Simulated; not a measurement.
# CH5NSn: single points with varied inputs, part 2 of 2

Gaussian basis; the settings change from run to run. The steps go on from the part before.

## Step 6: PBE0/ANO-RCC-VTZP

This run has charge -1, multiplicity 2, atoms shaken by 0.08 Å.

The input, in.yaml:

```yaml
crystal:
  periodic: [false, false, false]
  atoms:
    - {symbol: C, position_ang: [-0.739544, 0.477567, -0.598427]}
    - {symbol: N, position_ang: [-0.048975, 0.926629, 0.543855]}
    - {symbol: Sn, position_ang: [0.786468, -1.378418, -0.273898]}
    - {symbol: H, position_ang: [-1.829314, 0.116901, -0.534511]}
    - {symbol: H, position_ang: [-0.488637, 0.884340, -1.543989]}
    - {symbol: H, position_ang: [-0.588745, 0.836751, 1.191449]}
    - {symbol: H, position_ang: [2.355573, -0.351340, 0.025324]}
    - {symbol: H, position_ang: [0.540239, -1.502199, 1.475187]}
basis:
  gaussian: {orbitals: ANO-RCC-VTZP}
total_charge: -1
magnetization: {spin_polarized: true, initial_magnetization: 1}
hamiltonian: {xc: {name: PBE0}}
```

On the command line:

```console
$ dft run in.yaml --threads 2 --pin off --events-out ev --progress --plain --max-ram 4352MiB
```

Log:

```text
Functional definition: PBE0
  name "PBE0"
  cite "Adamo & Barone, J. Chem. Phys. 110, 6158 (1999) doi:10.1063/1.478522"
  cite "Perdew, Burke & Ernzerhof, Phys. Rev. Lett. 77, 3865 (1996) doi:10.1103/PhysRevLett.77.3865"
  parent pbe
  parameter a = 0.25
  parameter kappa = 0.804
  parameter beta = 0.06672455060314922
  exchange = (1 - a)*pbe_x(kappa = kappa, mu = beta*pi^2/3) + a*exact_x
  correlation = pbe_c(beta = beta)
1547 factors; their error is unknown
mean field evaluation 1: about -170664.7735 eV, gradient 2.3e1 eV
mean field evaluation 2: about -170659.1067 eV, gradient 4.1e1 eV
mean field evaluation 4: about -170667.2746 eV, gradient 2.3e0 eV
mean field evaluation 8: about -170667.2963 eV, gradient 2.6e-1 eV
mean field evaluation 16: about -170667.4595 eV, gradient 1.3e-3 eV
mean field -170667.45950771 eV, -6271.9134543496 hartree, gradient 4.1e-5 eV, S^2 0.760888; 0 other end points of the search recorded, 0 dependent functions left out
reference -170667.45956212 eV, -6271.9134563488 hartree; 35, 34 occupied and 163, 164 virtual orbitals, 1547 factors
Total energy: -170667.45956212 eV, -6271.9134563488 hartree
Relativity: scalar
```

It took 14 s on 2 threads of AMD EPYC 7R32, shared host; peak memory 0.89 GiB.

⟨S²⟩ 0.761.

## Step 7: HF/def2-mTZVP

This run has coordinates scaled by 0.92, a grid of angular degree 23, finite nuclei, relativity set to none, the search for lower states set to full.

The input, in.yaml:

```yaml
crystal:
  periodic: [false, false, false]
  atoms:
    - {symbol: C, position_ang: [-0.729774, 0.533282, -0.576262]}
    - {symbol: N, position_ang: [-0.108831, 0.893980, 0.373011]}
    - {symbol: Sn, position_ang: [0.794763, -1.209264, -0.241339]}
    - {symbol: H, position_ang: [-1.639298, 0.105494, -0.536463]}
    - {symbol: H, position_ang: [-0.395101, 0.786696, -1.486970]}
    - {symbol: H, position_ang: [-0.539732, 0.660428, 1.173215]}
    - {symbol: H, position_ang: [2.204399, -0.447092, -0.096276]}
    - {symbol: H, position_ang: [0.498398, -1.376056, 1.339840]}
basis:
  gaussian: {orbitals: def2-mTZVP, final_grid: {core_spheres: 8, valence_spheres: 7, degree: 23}, nuclear_model: gaussian}
hamiltonian: {xc: {name: HF}, pseudopotentials: {relativity: none}}
scf: {lower_state_search: full}
output: {forces: true}
```

The command is unchanged.

Log:

```text
Functional definition: HF
  name "HF"
  cite "Fock, Z. Phys. 61, 126 (1930) doi:10.1007/BF01340294"
  parent pbe
  exchange = exact_x
  correlation = 0
943 factors; integrals over basis functions are off by at most 9.5e-4 eV
mean field evaluation 1: about -8389.5834 eV, gradient 3.9e1 eV
mean field evaluation 2: about -8389.5880 eV, gradient 3.9e1 eV
mean field evaluation 4: about -8393.8100 eV, gradient 3.7e0 eV
mean field evaluation 8: about -8393.9279 eV, gradient 2.3e-1 eV
mean field -8393.92847405 eV, -308.4711818124 hartree, gradient 1.1e-5 eV, S^2 0.000000; 0 other end points of the search recorded, 0 dependent functions left out
the calculation of the forces begins
reference -8393.92847405 eV, -308.4711818124 hartree; 20, 20 occupied and 69, 69 virtual orbitals, 943 factors
Total energy: -8393.92847405 eV, -308.4711818124 hartree
Atom 0 at    -0.729774     0.533282    -0.576262 Å, force    -2.973900    -0.230376    -4.086191 eV/Å
Atom 1 at    -0.108831     0.893980     0.373011 Å, force     5.055224     3.648658     3.539401 eV/Å
Atom 2 at     0.794763    -1.209264    -0.241339 Å, force    -0.012001    -2.680124    -2.146923 eV/Å
Atom 3 at    -1.639298     0.105494    -0.536463 Å, force    -3.155027    -1.476976     0.084382 eV/Å
Atom 4 at    -0.395101     0.786696    -1.486970 Å, force     0.917146     0.832500    -3.360972 eV/Å
Atom 5 at    -0.539732     0.660428     1.173215 Å, force    -1.498979    -0.603089     3.656047 eV/Å
Atom 6 at     2.204399    -0.447092    -0.096276 Å, force     2.096246     0.988646     0.079720 eV/Å
Atom 7 at     0.498398    -1.376056     1.339840 Å, force    -0.428709    -0.479239     2.234535 eV/Å
Dipole moment:    -0.537276     0.182243    -0.043089 e Å
```

It took 1.2 s on 2 threads of AMD EPYC 7R32, shared host.

Largest force 7.169 eV/Å, dipole 2.73 D.

## Step 8: PBE/ANO-RCC-VTZP

This run has atoms shaken by 0.03 Å, D4 dispersion.

The input, in.yaml:

```yaml
crystal:
  periodic: [false, false, false]
  atoms:
    - {symbol: C, position_ang: [-0.834176, 0.614518, -0.555185]}
    - {symbol: N, position_ang: [-0.104587, 0.969393, 0.409577]}
    - {symbol: Sn, position_ang: [0.860230, -1.326928, -0.253918]}
    - {symbol: H, position_ang: [-1.759316, 0.100970, -0.592130]}
    - {symbol: H, position_ang: [-0.385473, 0.882896, -1.597267]}
    - {symbol: H, position_ang: [-0.606563, 0.736285, 1.259194]}
    - {symbol: H, position_ang: [2.390048, -0.488563, -0.046820]}
    - {symbol: H, position_ang: [0.575716, -1.531297, 1.442040]}
basis:
  gaussian: {orbitals: ANO-RCC-VTZP}
hamiltonian: {xc: {name: PBE}, dispersion: d4}
output: {forces: true}
```

Launched as before.

Log:

```text
Functional definition: PBE
  name "PBE"
  cite "Perdew, Burke & Ernzerhof, Phys. Rev. Lett. 77, 3865 (1996) doi:10.1103/PhysRevLett.77.3865"
  parent pbe
  parameter kappa = 0.804
  parameter beta = 0.06672455060314922
  exchange = pbe_x(kappa = kappa, mu = beta*pi^2/3)
  correlation = pbe_c(beta = beta)
1381 factors; their error is unknown
mean field evaluation 1: about -170643.7499 eV, gradient 9.4e1 eV
mean field evaluation 2: about -170347.8324 eV, gradient 2.4e2 eV
mean field evaluation 4: about -170663.2633 eV, gradient 3.6e1 eV
mean field evaluation 8: about -170665.7653 eV, gradient 6.3e-1 eV
mean field evaluation 16: about -170665.7352 eV, gradient 5.6e-3 eV
mean field -170665.73520892 eV, -6271.8500875376 hartree, gradient 1.4e-5 eV, S^2 0.000000; 0 other end points of the search recorded, 0 dependent functions left out
the calculation of the forces begins
reference -170665.73527773 eV, -6271.8500900665 hartree; 34, 34 occupied and 164, 164 virtual orbitals, 1381 factors
Total energy: -170665.88645351 eV, -6271.8556456739 hartree
Relativity: scalar
Atom 0 at    -0.834176     0.614518    -0.555185 Å, force     1.480277     0.169073    -4.741242 eV/Å
Atom 1 at    -0.104587     0.969393     0.409577 Å, force     0.778422     0.892555     2.236193 eV/Å
Atom 2 at     0.860230    -1.326928    -0.253918 Å, force     0.081502    -0.111247    -0.551934 eV/Å
Atom 3 at    -1.759316     0.100970    -0.592130 Å, force    -1.445422    -0.443342     0.352568 eV/Å
Atom 4 at    -0.385473     0.882896    -1.597267 Å, force    -0.953422    -0.434374     1.222638 eV/Å
Atom 5 at    -0.606563     0.736285     1.259194 Å, force     0.095563    -0.101538     1.004964 eV/Å
Atom 6 at     2.390048    -0.488563    -0.046820 Å, force     0.110680     0.063467    -0.034375 eV/Å
Atom 7 at     0.575716    -1.531297     1.442040 Å, force    -0.147599    -0.034594     0.511188 eV/Å
Dipole moment:    -0.471019    -0.003923    -0.111290 e Å
```

Wall time 7 s (2 threads of AMD EPYC 7R32, shared host).

Largest force 4.970 eV/Å, dipole 2.32 D.

## Step 9: SPW92/ANO-RCC-VTZP

The input, in.yaml:

```yaml
crystal:
  periodic: [false, false, false]
  atoms:
    - {symbol: C, position_ang: [-0.793233, 0.579654, -0.626372]}
    - {symbol: N, position_ang: [-0.118295, 0.971718, 0.405446]}
    - {symbol: Sn, position_ang: [0.863873, -1.314418, -0.262325]}
    - {symbol: H, position_ang: [-1.781845, 0.114668, -0.583112]}
    - {symbol: H, position_ang: [-0.429458, 0.855104, -1.616272]}
    - {symbol: H, position_ang: [-0.586666, 0.717857, 1.275234]}
    - {symbol: H, position_ang: [2.396086, -0.485970, -0.104647]}
    - {symbol: H, position_ang: [0.541737, -1.495713, 1.456348]}
basis:
  gaussian: {orbitals: ANO-RCC-VTZP}
hamiltonian: {xc: {name: SPW92}}
output: {forces: true}
```

The command is unchanged.

Log:

```text
Functional definition: SPW92
  name "SPW92"
  cite "Dirac, Proc. Camb. Phil. Soc. 26, 376 (1930) doi:10.1017/S0305004100016108"
  cite "Slater, Phys. Rev. 81, 385 (1951) doi:10.1103/PhysRev.81.385"
  cite "Perdew & Wang, Phys. Rev. B 45, 13244 (1992) doi:10.1103/PhysRevB.45.13244"
  exchange = slater_x
  correlation = pw_c
1381 factors; their error is unknown
mean field evaluation 1: about -170469.9577 eV, gradient 9.8e1 eV
mean field evaluation 2: about -170164.9972 eV, gradient 2.4e2 eV
mean field evaluation 4: about -170490.3529 eV, gradient 3.9e1 eV
mean field evaluation 8: about -170493.5348 eV, gradient 6.3e-1 eV
mean field evaluation 16: about -170493.5057 eV, gradient 4.8e-3 eV
mean field -170493.50570143 eV, -6265.5207698787 hartree, gradient 7.7e-6 eV, S^2 0.000000; 0 other end points of the search recorded, 0 dependent functions left out
the calculation of the forces begins
reference -170493.50576597 eV, -6265.5207722504 hartree; 34, 34 occupied and 164, 164 virtual orbitals, 1381 factors
Total energy: -170493.50576597 eV, -6265.5207722504 hartree
Relativity: scalar
Atom 0 at    -0.793233     0.579654    -0.626372 Å, force     0.210274    -0.404244    -0.093381 eV/Å
Atom 1 at    -0.118295     0.971718     0.405446 Å, force     0.504351     0.069274    -0.005762 eV/Å
Atom 2 at     0.863873    -1.314418    -0.262325 Å, force    -0.328040     0.454669    -0.014334 eV/Å
Atom 3 at    -1.781845     0.114668    -0.583112 Å, force    -0.324613    -0.137039     0.014989 eV/Å
Atom 4 at    -0.429458     0.855104    -1.616272 Å, force     0.123693     0.082626    -0.313175 eV/Å
Atom 5 at    -0.586666     0.717857     1.275234 Å, force    -0.155680    -0.114430     0.421062 eV/Å
Atom 6 at     2.396086    -0.485970    -0.104647 Å, force    -0.001543     0.019167    -0.005196 eV/Å
Atom 7 at     0.541737    -1.495713     1.456348 Å, force    -0.028441     0.029976    -0.004204 eV/Å
Dipole moment:    -0.412387    -0.053034    -0.126658 e Å
```

It took 5.5 s on 2 threads of AMD EPYC 7R32, shared host.

Largest force 0.561 eV/Å, dipole 2.09 D.

## Step 10: All runs side by side

```csv
level,charge,multiplicity,geometry,functions,energy (eV),time
B97/def2-mTZVPP,1,2,relaxed,104,-8430.607,27 s
PBEsol/ANO-RCC-VTZP,0,1,scaled,198,-170575.948,4.6 s
HSE06/def2-SVP,-1,2,scaled,79,-8428.241,3.9 s
wPBEh/def2-mTZVP,0,1,shaken,89,-8430.970,1.4 s
PBE0/ANO-RCC-VTZP,-1,2,shaken,198,-170667.460,14 s
HF/def2-mTZVP,0,1,scaled,89,-8393.928,1.2 s
PBE/ANO-RCC-VTZP,0,1,shaken,198,-170665.886,7 s
SPW92/ANO-RCC-VTZP,0,1,relaxed,198,-170493.506,5.5 s
```

## Step 11: What came out

This closing draws on all 2 parts.

| quantity | value |
| --- | --- |
| runs | 8 |
| quickest | HF/def2-mTZVP, 1.2 s |
| slowest | B97/def2-mTZVPP, 27 s |

**Reading.** The runs differ in state or geometry as well as level, so their energies can't be set against each other. B97/def2-mTZVPP took 22 times as long as HF/def2-mTZVP. The jobs differ in tasks and options as well as level. At the PBE0-D4/def2-TZVP geometry and in the same state, runs without warnings or point charges leave forces up to 0.56 eV/Å (SPW92/ANO-RCC-VTZP), against 7.2 eV/Å where the atoms were moved.
